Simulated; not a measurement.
**Ru in [Kr] 4d7 5s1: an all-electron calculation**

Wanted: eigenvalues, radial structure and energy terms of neutral ruthenium.

Method: scalar-relativistic Kohn-Sham, BLYP, spin-polarised, spherical densities, finite nucleus; open shells are filled with parallel spins first. Code: a radial shooting solver on a logarithmic mesh, Libxc functionals.

**Measured values to compare with.**

NIST reports: ionisation energy of Ru 7.3605 eV.

The runs below are set against these values where they give the same quantity.

**1. The atom as given**

```
element            : ruthenium (Z = 44)
charge             : 0
electrons          : 44
configuration      : [Kr] 4d7 5s1
nuclear rms radius : 4.4809 fm
```

Outer shells as boxes (Hund's rule):

Ru
```
[Kr] core
4d [↑↓][↑↓][↑ ][↑ ][↑ ]
5s [↑ ]
```

In the logs a row gives level, spin channel, occupation and eigenvalue; Etot, Ekin, Encl (electron-nucleus), Eh (Hartree) and Exc are energies, all in hartree; err is the last residual, it the number of iterations.

**2. Self-consistent calculation**

Input:

```text
Z 44
configuration [Kr] 4d7 5s1
relativity scalar-relativistic
functional b88,lyp
spin polarised
nucleus finite rms 4.4809 fm
c 137.035999084
```

The program printed:

```text
1s      1   1.0000        -806.29552050
2s      1   1.0000        -115.92650079
2p      1   3.0000        -103.83745909
3s      1   1.0000         -20.39623219
3p      1   3.0000         -16.42523196
3d      1   5.0000         -10.03270786
4s      1   1.0000          -2.82584436
4p      1   3.0000          -1.72590909
4d      1   5.0000          -0.21189210
5s      1   1.0000          -0.16891471
1s      2   1.0000        -806.29498574
2s      2   1.0000        -115.91195750
2p      2   3.0000        -103.82634762
3s      2   1.0000         -20.38808199
3p      2   3.0000         -16.41608545
3d      2   5.0000         -10.01901666
4s      2   1.0000          -2.75849964
4p      2   3.0000          -1.65466394
4d      2   2.0000          -0.14255251
5s      2   0.0000          -0.13146981
Etot -4531.293917849988
Ekin 4685.855542678717
Encl -10930.432894097175
Eh 1847.2767376391005
Exc -133.99330407063036
err 1.3714287525964423e-09
it 19
```

**3. Orbitals and density**

Sizes of the orbitals, from the radial functions (bohr):

```csv
level,occupation,energy (eV),<r>,outermost maximum (interpolated),90 % within,nodes
1s up,1,-21940,0.03344,0.0217,0.0599,0
1s down,1,-21940,0.03344,0.0217,0.0599,0
2s up,1,-3154.5,0.1457,0.123,0.225,1
2s down,1,-3154.1,0.1457,0.123,0.225,1
2p up,3,-2825.6,0.1269,0.0982,0.207,0
2p down,3,-2825.3,0.1269,0.0982,0.207,0
3s up,1,-555.01,0.4028,0.362,0.594,2
3s down,1,-554.79,0.4028,0.362,0.594,2
3p up,3,-446.95,0.4032,0.355,0.608,1
3p down,3,-446.70,0.4031,0.355,0.608,1
3d up,5,-273.00,0.3843,0.301,0.612,0
3d down,5,-272.63,0.3842,0.301,0.611,0
4s up,1,-76.895,1.019,0.915,1.48,3
4s down,1,-75.063,1.017,0.912,1.48,3
4p up,3,-46.964,1.129,0.983,1.68,2
4p down,3,-45.026,1.127,0.980,1.67,2
4d up,5,-5.766,1.689,1.21,2.77,1
5s up,1,-4.596,3.305,2.70,5.00,4
4d down,2,-3.879,1.753,1.21,2.93,1
5s down,0,-3.577,3.526,2.79,5.41,4
```

The radial density on a logarithmic grid:

```csv
r (bohr),4πr²ρ (e/bohr)
0.00132,1.619
0.00205,3.493
0.00321,7.367
0.00499,14.49
0.00775,26.17
0.0120,41.42
0.0187,53.91
0.0290,54.36
0.0450,47.70
0.0699,57.40
0.109,69.61
0.169,49.80
0.264,50.55
0.410,44.79
0.636,15.45
0.988,14.13
1.53,7.381
2.38,2.133
3.70,0.5526
5.74,0.06997
```

Radial Coulomb (F) and exchange (G) integrals, eV:

```
integral  shells   value
      F0  5s, 5s   7.450
      F0  5s, 4d   9.100
      G2  5s, 4d   1.828
      F0  5s, 4p   9.557
      G1  5s, 4p   0.532
      F0  5s, 4s   9.633
      G0  5s, 4s   0.338
      F0  4d, 4d  14.814
      F2  4d, 4d   7.146
      F4  4d, 4d   4.592
```

X-ray form factor f at sin θ/λ (1/Å): 0.05: 43.08, 0.15: 37.92, 0.25: 32.32, 0.4: 25.80, 0.6: 20.41, 1: 13.95, 1.5: 8.52.

**4. Summary of results**

```
                        quantity                   value
                    total energy     -4531.29392 hartree
exchange-correlation share of it                  2.96 %
                            −T/E                  1.0341
          highest occupied level      4d down, -3.879 eV
    most extended occupied level  5s up, <r> = 3.31 bohr
 radius at density 0.001 e/bohr³               4.49 bohr
    maxima of the radial density                       4
         ionisation energy, NIST         7.361 (exp.) eV
```

5 principal shells are occupied and 4 maxima appear in the radial density; where shells overlap, one shows as a shoulder or not at all. −T/E is 1.034: with relativity the kinetic term as defined here no longer equals −E. Minus the highest eigenvalue, 3.879 eV, is 53 % of the tabulated ionisation energy (7.361 eV); the potential of a semilocal functional falls off too fast, so its top eigenvalue is too shallow. Open shells are spherical and high-spin; term and fine-structure splittings are not resolved.

The run behind this needed 0.25 s (wall time) on one thread (processor not recorded).
